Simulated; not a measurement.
# CH3AlClFO: single points with varied inputs

Aim: run CH3AlClFO under a spread of inputs, and see what each costs and gives.

Method: the settings change from run to run; program: unnamed code, Gaussian basis.

### Step 1. The molecule

An earlier PBE0-D4 in a triple-zeta def2 set relaxation fixed the geometry.

8 atoms, charge 0, spin multiplicity 1.

Atoms are counted from 1 here; the program's logs count them from 0.

Bond lengths: O1–C2 1.423 Å, O1–H6 0.960 Å, C2–Al3 1.960 Å, C2–H7 1.101 Å, C2–H8 1.095 Å, Al3–F4 1.643 Å, Al3–Cl5 2.090 Å. Angles: C2–O1–H6 109.3°, O1–C2–Al3 112.8°, O1–C2–H7 111.6°, O1–C2–H8 106.6°, Al3–C2–H7 111.5°, Al3–C2–H8 108.8°, H7–C2–H8 105.2°, C2–Al3–F4 123.6°, C2–Al3–Cl5 118.1°, F4–Al3–Cl5 118.3°.

Coordinates:

```xyz
8
CH3AlClFO
O     0.07803    0.07297    1.66922
C     0.05128   -0.71072    0.48234
Al   -0.25744    0.36257   -1.12885
F    -0.83678   -0.25518   -2.53624
Cl    0.21942    2.39655   -1.06144
H     0.65514    0.82914    1.53736
H     0.95563   -1.33041    0.38599
H    -0.77308   -1.42192    0.59572
```

### Step 2. B97/aug-cc-pVDZ

Contents of in.yaml:

```yaml
crystal:
  periodic: [false, false, false]
  atoms:
    - {symbol: O, position_ang: [0.078030, 0.072966, 1.669220]}
    - {symbol: C, position_ang: [0.051277, -0.710717, 0.482335]}
    - {symbol: Al, position_ang: [-0.257442, 0.362572, -1.128845]}
    - {symbol: F, position_ang: [-0.836781, -0.255179, -2.536238]}
    - {symbol: Cl, position_ang: [0.219420, 2.396547, -1.061437]}
    - {symbol: H, position_ang: [0.655140, 0.829143, 1.537360]}
    - {symbol: H, position_ang: [0.955634, -1.330415, 0.385989]}
    - {symbol: H, position_ang: [-0.773078, -1.421917, 0.595717]}
basis:
  gaussian: {orbitals: aug-cc-pVDZ}
hamiltonian: {xc: {name: B97}}
output: {forces: true}
```

Run with:

```console
$ dft run in.yaml --threads 2 --pin off --events-out ev --progress --plain --max-ram 4352MiB
```

Standard output (excerpt; [...] marks lines left out):

```text
Functional definition: B97
  name "B97"
  cite "Becke, J. Chem. Phys. 107, 8554 (1997) doi:10.1063/1.475007"
[...]
      + integral(e_c_pw_opposite_spin*poly(b97_u_opposite, cos0, cos1, cos2))
1456 factors; integrals over basis functions are off by at most 7.4e-4 eV
[...]
mean field -24969.44201216 eV, -917.6100690512 hartree, gradient 3.7e-5 eV, S^2 0.000000; 0 other end points of the search recorded, 0 dependent functions left out
[...]
reference -24969.44205243 eV, -917.6100705311 hartree; 28, 28 occupied and 122, 122 virtual orbitals, 1456 factors
Total energy: -24969.44205243 eV, -917.6100705311 hartree
Atom 0 at     0.078030     0.072966     1.669220 Å, force    -0.074836     0.096481     0.428820 eV/Å
Atom 1 at     0.051277    -0.710717     0.482335 Å, force    -0.003224    -0.108689    -0.164978 eV/Å
Atom 2 at    -0.257442     0.362572    -1.128845 Å, force     0.179160    -0.123429     0.622325 eV/Å
Atom 3 at    -0.836781    -0.255179    -2.536238 Å, force    -0.383165    -0.401433    -0.931723 eV/Å
Atom 4 at     0.219420     2.396547    -1.061437 Å, force     0.159271     0.722701    -0.007585 eV/Å
Atom 5 at     0.655140     0.829143     1.537360 Å, force     0.106177     0.157591     0.023680 eV/Å
Atom 6 at     0.955634    -1.330415     0.385989 Å, force     0.238913    -0.155760    -0.022249 eV/Å
Atom 7 at    -0.773078    -1.421917     0.595717 Å, force    -0.222297    -0.187463     0.051710 eV/Å
Dipole moment:     0.188720    -0.145682     0.064785 e Å
```

It took 12 s on 2 threads of Arm Neoverse V1, shared host; peak memory 0.45 GiB.

Largest force 1.084 eV/Å, dipole 1.19 D.

### Step 3. revPBE0/aug-pcseg-2

Set apart from the defaults: charge +1, multiplicity 2.

in.yaml, as its differences from that of step 2:

```diff
@@ -12,4 +12,5 @@
 basis:
-  gaussian: {orbitals: aug-cc-pVDZ}
-hamiltonian: {xc: {name: B97}}
-output: {forces: true}
+  gaussian: {orbitals: aug-pcseg-2}
+total_charge: 1
+magnetization: {spin_polarized: true, initial_magnetization: 1}
+hamiltonian: {xc: {name: revPBE0}}
```

Same command.

Standard output (excerpt; [...] marks lines left out):

```text
Functional definition: revPBE0
  name "revPBE0"
  cite "Zhang & Yang, Phys. Rev. Lett. 80, 890 (1998) doi:10.1103/PhysRevLett.80.890"
  cite "Adamo & Barone, J. Chem. Phys. 110, 6158 (1999) doi:10.1063/1.478522"
  cite "Perdew, Burke & Ernzerhof, Phys. Rev. Lett. 77, 3865 (1996) doi:10.1103/PhysRevLett.77.3865"
[...]
1460 factors; their error is unknown
[...]
mean field -24960.25178643 eV, -917.2723344849 hartree, gradient 1.4e-5 eV, S^2 0.755274; 2 other end points of the search recorded, 0 dependent functions left out
reference -24960.25185258 eV, -917.2723369159 hartree; 28, 27 occupied and 279, 280 virtual orbitals, 1460 factors
Total energy: -24960.25185258 eV, -917.2723369159 hartree
```

It took 32 s on 2 threads of Arm Neoverse V1, shared host; peak memory 1.2 GiB.

⟨S²⟩ 0.755.

### Step 4. B2PLYP/cc-pVTZ

in.yaml, as its differences from that of step 3:

```diff
@@ -12,5 +12,4 @@
 basis:
-  gaussian: {orbitals: aug-pcseg-2}
-total_charge: 1
-magnetization: {spin_polarized: true, initial_magnetization: 1}
-hamiltonian: {xc: {name: revPBE0}}
+  gaussian: {orbitals: cc-pVTZ}
+hamiltonian: {xc: {name: B2PLYP}}
+output: {forces: true}
```

Launched as before.

Standard output (excerpt; [...] marks lines left out):

```text
Functional definition: B2PLYP
  name "B2PLYP"
  cite "Grimme, J. Chem. Phys. 124, 034108 (2006) doi:10.1063/1.2148954"
  cite "Becke, Phys. Rev. A 38, 3098 (1988) doi:10.1103/PhysRevA.38.3098"
  cite "Lee, Yang & Parr, Phys. Rev. B 37, 785 (1988) doi:10.1103/PhysRevB.37.785"
[...]
1191 factors; integrals over basis functions are off by at most 1.4e-3 eV
[...]
mean field -24957.72529006 eV, -917.1794874558 hartree, gradient 9.9e-6 eV, S^2 0.000000; 0 other end points of the search recorded, 0 dependent functions left out
13 core orbitals not correlated: weight in the atoms' cores, before any rotation towards them, 1.000 or more for the frozen orbitals, at most 0.000 for the correlated occupied ones
reference -24957.72545478 eV, -917.1794935093 hartree; 15, 15 occupied and 172, 172 virtual orbitals, 1191 factors
second order -30.18355886 eV of doubles, -0.00000000 eV of singles
[...]
Total energy: -24965.87501567 eV, -917.4789843481 hartree
Atom 0 at     0.078030     0.072966     1.669220 Å, force    -0.009009     0.211320     0.326541 eV/Å
Atom 1 at     0.051277    -0.710717     0.482335 Å, force     0.023632    -0.399286    -0.259883 eV/Å
Atom 2 at    -0.257442     0.362572    -1.128845 Å, force     0.103650     0.021956     0.311273 eV/Å
Atom 3 at    -0.836781    -0.255179    -2.536238 Å, force    -0.162349    -0.162342    -0.388663 eV/Å
Atom 4 at     0.219420     2.396547    -1.061437 Å, force     0.043959     0.212815    -0.010021 eV/Å
Atom 5 at     0.655140     0.829143     1.537360 Å, force     0.003222    -0.007846     0.001301 eV/Å
Atom 6 at     0.955634    -1.330415     0.385989 Å, force    -0.099695     0.053503     0.015967 eV/Å
Atom 7 at    -0.773078    -1.421917     0.595717 Å, force     0.096591     0.069880     0.003484 eV/Å
Dipole moment:     0.183939    -0.137712     0.048974 e Å
```

It took 19 s on 2 threads of Arm Neoverse V1, shared host; peak memory 0.62 GiB.

Largest force 0.477 eV/Å, dipole 1.13 D.

### Step 5. revPBE0/def2-SVP

Options: D3(BJ) with three-body dispersion.

in.yaml, as its differences from that of step 4:

```diff
@@ -12,4 +12,3 @@
 basis:
-  gaussian: {orbitals: cc-pVTZ}
-hamiltonian: {xc: {name: B2PLYP}}
-output: {forces: true}
+  gaussian: {orbitals: def2-SVP}
+hamiltonian: {xc: {name: revPBE0}, dispersion: d3bjatm}
```

The command is unchanged.

Standard output (excerpt; [...] marks lines left out):

```text
Functional definition: revPBE0
  name "revPBE0"
  cite "Zhang & Yang, Phys. Rev. Lett. 80, 890 (1998) doi:10.1103/PhysRevLett.80.890"
  cite "Adamo & Barone, J. Chem. Phys. 110, 6158 (1999) doi:10.1063/1.478522"
  cite "Perdew, Burke & Ernzerhof, Phys. Rev. Lett. 77, 3865 (1996) doi:10.1103/PhysRevLett.77.3865"
[...]
878 factors; integrals over basis functions are off by at most 1.2e-3 eV
[...]
mean field -24956.09718974 eV, -917.1196558728 hartree, gradient 4.6e-5 eV, S^2 0.000000; 0 other end points of the search recorded, 0 dependent functions left out
reference -24956.09722385 eV, -917.1196571263 hartree; 28, 28 occupied and 65, 65 virtual orbitals, 878 factors
Total energy: -24956.42411343 eV, -917.1316700967 hartree
```

It took 1.7 s on 2 threads of Arm Neoverse V1, shared host; peak memory 0.4 GiB.

### Step 6. B2GP-PLYP/def2-mTZVP

in.yaml, as its differences from that of step 5:

```diff
@@ -12,3 +12,4 @@
 basis:
-  gaussian: {orbitals: def2-SVP}
-hamiltonian: {xc: {name: revPBE0}, dispersion: d3bjatm}
+  gaussian: {orbitals: def2-mTZVP}
+hamiltonian: {xc: {name: B2GP-PLYP}}
+output: {forces: true}
```

Same command.

Standard output (excerpt; [...] marks lines left out):

```text
Functional definition: B2GP-PLYP
  name "B2GP-PLYP"
  cite "Karton, Tarnopolsky, Lamère, Schatz & Martin, J. Phys. Chem. A 112, 12868 (2008) doi:10.1021/jp801805p"
  cite "Becke, Phys. Rev. A 38, 3098 (1988) doi:10.1103/PhysRevA.38.3098"
  cite "Lee, Yang & Parr, Phys. Rev. B 37, 785 (1988) doi:10.1103/PhysRevB.37.785"
[...]
1021 factors; integrals over basis functions are off by at most 1.1e-3 eV
[...]
mean field -24951.59416410 eV, -916.9541727327 hartree, gradient 3.4e-6 eV, S^2 0.000000; 0 other end points of the search recorded, 0 dependent functions left out
13 core orbitals not correlated: weight in the atoms' cores, before any rotation towards them, 1.000 or more for the frozen orbitals, at most 0.000 for the correlated occupied ones
reference -24951.59428792 eV, -916.9541772830 hartree; 15, 15 occupied and 87, 87 virtual orbitals, 1021 factors
second order -22.78943916 eV of doubles, -0.00000000 eV of singles
[...]
Total energy: -24959.79848602 eV, -917.2556760021 hartree
Atom 0 at     0.078030     0.072966     1.669220 Å, force    -0.125604     0.079624     0.351107 eV/Å
Atom 1 at     0.051277    -0.710717     0.482335 Å, force     0.006080    -0.488768    -0.452986 eV/Å
Atom 2 at    -0.257442     0.362572    -1.128845 Å, force     0.006894     0.023756     0.070751 eV/Å
Atom 3 at    -0.836781    -0.255179    -2.536238 Å, force    -0.062332    -0.072045    -0.137870 eV/Å
Atom 4 at     0.219420     2.396547    -1.061437 Å, force     0.028619     0.109833     0.007201 eV/Å
Atom 5 at     0.655140     0.829143     1.537360 Å, force     0.142328     0.169903     0.037311 eV/Å
Atom 6 at     0.955634    -1.330415     0.385989 Å, force    -0.118310     0.081924     0.074106 eV/Å
Atom 7 at    -0.773078    -1.421917     0.595717 Å, force     0.122325     0.095773     0.050380 eV/Å
Dipole moment:     0.187244    -0.189929     0.051549 e Å
```

Run time: 8.5 s. Hardware: 2 threads of Arm Neoverse V1, shared host; peak memory 0.4 GiB.

Largest force 0.666 eV/Å, dipole 1.30 D.

### Step 7. wB97X-V/6-31G

Options: charge +1, multiplicity 2, atoms shaken by 0.08 Å, the search for lower states set to off.

Contents of in.yaml:

```yaml
crystal:
  periodic: [false, false, false]
  atoms:
    - {symbol: O, position_ang: [-0.022212, 0.176720, 1.622938]}
    - {symbol: C, position_ang: [-0.026223, -0.737482, 0.562707]}
    - {symbol: Al, position_ang: [-0.221846, 0.423041, -1.120755]}
    - {symbol: F, position_ang: [-0.968696, -0.270732, -2.617197]}
    - {symbol: Cl, position_ang: [0.174871, 2.567453, -1.067021]}
    - {symbol: H, position_ang: [0.753278, 0.968463, 1.472605]}
    - {symbol: H, position_ang: [0.843152, -1.204508, 0.409018]}
    - {symbol: H, position_ang: [-0.727448, -1.414991, 0.556587]}
basis:
  gaussian: {orbitals: 6-31G}
total_charge: 1
magnetization: {spin_polarized: true, initial_magnetization: 1}
hamiltonian: {xc: {name: wB97X-V}}
scf: {lower_state_search: off}
output: {forces: true}
```

Launched as before.

Standard output (excerpt; [...] marks lines left out):

```text
Functional definition: wB97X-V
  name "wB97X-V"
  cite "Mardirossian & Head-Gordon, Phys. Chem. Chem. Phys. 16, 9904 (2014) doi:10.1039/C3CP54374A"
  cite "Becke, J. Chem. Phys. 107, 8554 (1997) doi:10.1063/1.475007"
  cite "Vydrov & Van Voorhis, J. Chem. Phys. 133, 244103 (2010) doi:10.1063/1.3521275"
[...]
      + integral(e_c_pw_opposite_spin*poly(b97_u_opposite, cos0, cos1)) + vv10(b, c)
[...]
654 factors; integrals over basis functions are off by at most 1.8e-4 eV
262 factors; integrals over basis functions are off by at most 5.4e-6 eV
[...]
mean field -24952.83080154 eV, -916.9996183204 hartree, gradient 6.3e-6 eV, S^2 0.754348; 0 other end points of the search recorded, 0 dependent functions left out
[...]
reference -24952.83079942 eV, -916.9996182424 hartree; 28, 27 occupied and 31, 32 virtual orbitals, 654 factors
Total energy: -24952.83079942 eV, -916.9996182424 hartree
Atom 0 at    -0.022212     0.176720     1.622938 Å, force     1.801968     2.100590    -1.659971 eV/Å
Atom 1 at    -0.026223    -0.737482     0.562707 Å, force     0.964259     5.304249     1.535700 eV/Å
Atom 2 at    -0.221846     0.423041    -1.120755 Å, force    -1.741548     0.455688    -3.782400 eV/Å
Atom 3 at    -0.968696    -0.270732    -2.617197 Å, force     1.279787     0.722284     2.579143 eV/Å
Atom 4 at     0.174871     2.567453    -1.067021 Å, force     0.102439    -0.865722     0.361738 eV/Å
Atom 5 at     0.753278     0.968463     1.472605 Å, force    -2.132759    -2.595241     1.193284 eV/Å
Atom 6 at     0.843152    -1.204508     0.409018 Å, force     4.538251    -1.635229    -0.934524 eV/Å
Atom 7 at    -0.727448    -1.414991     0.556587 Å, force    -4.812396    -3.486619     0.707031 eV/Å
Dipole moment:     0.624058    -0.909058     1.125692 e Å
Checks for a lower state left out: stability, starts, cluster_reference, orbital_swaps, neighbouring_geometries, increment
```

It took 11 s on 2 threads of Arm Neoverse V1, shared host; peak memory 0.4 GiB.

Largest force 5.985 eV/Å, ⟨S²⟩ 0.754.

### Step 8. B97/def2-TZVPP

Set apart from the defaults: charge +1, multiplicity 2, restricted open-shell orbitals, high accuracy.

Contents of in.yaml:

```yaml
crystal:
  periodic: [false, false, false]
  atoms:
    - {symbol: O, position_ang: [0.078030, 0.072966, 1.669220]}
    - {symbol: C, position_ang: [0.051277, -0.710717, 0.482335]}
    - {symbol: Al, position_ang: [-0.257442, 0.362572, -1.128845]}
    - {symbol: F, position_ang: [-0.836781, -0.255179, -2.536238]}
    - {symbol: Cl, position_ang: [0.219420, 2.396547, -1.061437]}
    - {symbol: H, position_ang: [0.655140, 0.829143, 1.537360]}
    - {symbol: H, position_ang: [0.955634, -1.330415, 0.385989]}
    - {symbol: H, position_ang: [-0.773078, -1.421917, 0.595717]}
basis:
  gaussian: {orbitals: def2-TZVPP}
total_charge: 1
magnetization: {spin_polarized: false, initial_magnetization: 1}
hamiltonian: {xc: {name: B97}}
accuracy: high
output: {forces: true}
```

The command is unchanged.

Standard output (excerpt; [...] marks lines left out):

```text
Functional definition: B97
  name "B97"
  cite "Becke, J. Chem. Phys. 107, 8554 (1997) doi:10.1063/1.475007"
[...]
      + integral(e_c_pw_opposite_spin*poly(b97_u_opposite, cos0, cos1, cos2))
3713 factors; integrals over basis functions are off by at most 4.5e-8 eV
[...]
mean field -24961.81041621 eV, -917.3296130729 hartree, gradient 2.7e-8 eV, S^2 0.750000; 8 other end points of the search recorded, 0 dependent functions left out
[...]
reference -24961.81041870 eV, -917.3296131645 hartree; 28, 27 occupied and 191, 192 virtual orbitals, 3713 factors
Total energy: -24961.81041870 eV, -917.3296131645 hartree
Atom 0 at     0.078030     0.072966     1.669220 Å, force    -1.041079    -1.143336    -2.378794 eV/Å
Atom 1 at     0.051277    -0.710717     0.482335 Å, force    -0.251379    -0.825510     4.070702 eV/Å
Atom 2 at    -0.257442     0.362572    -1.128845 Å, force    -0.343403     1.719306    -2.562594 eV/Å
Atom 3 at    -0.836781    -0.255179    -2.536238 Å, force     0.212660    -0.240411     0.882754 eV/Å
Atom 4 at     0.219420     2.396547    -1.061437 Å, force    -0.011645    -0.679598     0.369017 eV/Å
Atom 5 at     0.655140     0.829143     1.537360 Å, force     1.013624     0.449290     0.419820 eV/Å
Atom 6 at     0.955634    -1.330415     0.385989 Å, force     0.699824     0.570437    -0.726124 eV/Å
Atom 7 at    -0.773078    -1.421917     0.595717 Å, force    -0.278601     0.149821    -0.074782 eV/Å
Dipole moment:     0.357812    -0.715418     0.989885 e Å
```

It took 2.3 min on 2 threads of Arm Neoverse V1, shared host; peak memory 1.9 GiB.

Largest force 4.161 eV/Å.

### Step 9. B3LYP/x2c-TZVPPall

in.yaml, as its differences from that of step 8:

```diff
@@ -12,7 +12,3 @@
 basis:
-  gaussian: {orbitals: def2-TZVPP}
-total_charge: 1
-magnetization: {spin_polarized: false, initial_magnetization: 1}
-hamiltonian: {xc: {name: B97}}
-accuracy: high
-output: {forces: true}
+  gaussian: {orbitals: x2c-TZVPPall}
+hamiltonian: {xc: {name: B3LYP}}
```

Launched as before.

Standard output (excerpt; [...] marks lines left out):

```text
Functional definition: B3LYP
  name "B3LYP"
  cite "Stephens, Devlin, Chabalowski & Frisch, J. Phys. Chem. 98, 11623 (1994) doi:10.1021/j100096a001"
  cite "Becke, Phys. Rev. A 38, 3098 (1988) doi:10.1103/PhysRevA.38.3098"
  cite "Lee, Yang & Parr, Phys. Rev. B 37, 785 (1988) doi:10.1103/PhysRevB.37.785"
  cite "Vosko, Wilk & Nusair, Can. J. Phys. 58, 1200 (1980) doi:10.1139/p80-159"
[...]
1247 factors; their error is unknown
[...]
mean field -25032.31460247 eV, -919.9205941286 hartree, gradient 3.2e-5 eV, S^2 0.000000; 0 other end points of the search recorded, 0 dependent functions left out
reference -25032.31487355 eV, -919.9206040905 hartree; 28, 28 occupied and 191, 191 virtual orbitals, 1247 factors
Total energy: -25032.31487355 eV, -919.9206040905 hartree
Relativity: scalar
```

Run time: 4.5 s. Hardware: 2 threads of Arm Neoverse V1, shared host; peak memory 0.4 GiB.

### Step 10. All runs side by side

| level | charge | multiplicity | geometry | functions | energy (eV) | time |
| --- | --- | --- | --- | --- | --- | --- |
| B97/aug-cc-pVDZ | 0 | 1 | relaxed | 150 | -24969.442 | 12 s |
| revPBE0/aug-pcseg-2 | 1 | 2 | relaxed | 307 | -24960.252 | 32 s |
| B2PLYP/cc-pVTZ | 0 | 1 | relaxed | 200 | -24965.875 | 19 s |
| revPBE0/def2-SVP | 0 | 1 | relaxed | 93 | -24956.424 | 1.7 s |
| B2GP-PLYP/def2-mTZVP | 0 | 1 | relaxed | 115 | -24959.798 | 8.5 s |
| wB97X-V/6-31G | 1 | 2 | shaken | 59 | -24952.831 | 11 s |
| B97/def2-TZVPP | 1 | 2 | relaxed | 219 | -24961.810 | 2.3 min |
| B3LYP/x2c-TZVPPall | 0 | 1 | relaxed | 219 | -25032.315 | 4.5 s |

### Step 11. Outcome

| quantity | value |
| --- | --- |
| runs | 8 |
| quickest | revPBE0/def2-SVP, 1.7 s |
| slowest | B97/def2-TZVPP, 2.3 min |
| spread of total energies, same state and geometry | 75.9 eV |
| dipole, same state and geometry | 1.13 to 1.30 D |

What this shows: Run time spans a factor of 79, from revPBE0/def2-SVP to B97/def2-TZVPP. The jobs differ in tasks and options as well as level. The totals spread over 76 eV; they can't be compared across methods or bases. Some of these runs are scalar-relativistic and others not, which shifts the totals of all-electron atoms past neon by eV; core potentials, where a basis has them, take the core out of the total altogether. At the PBE0-D4/def2-TZVP geometry and in the same state, runs without warnings or point charges leave forces up to 1.08 eV/Å (B97/aug-cc-pVDZ). At that geometry and state the dipole changes by 16 % between the lowest and highest value.
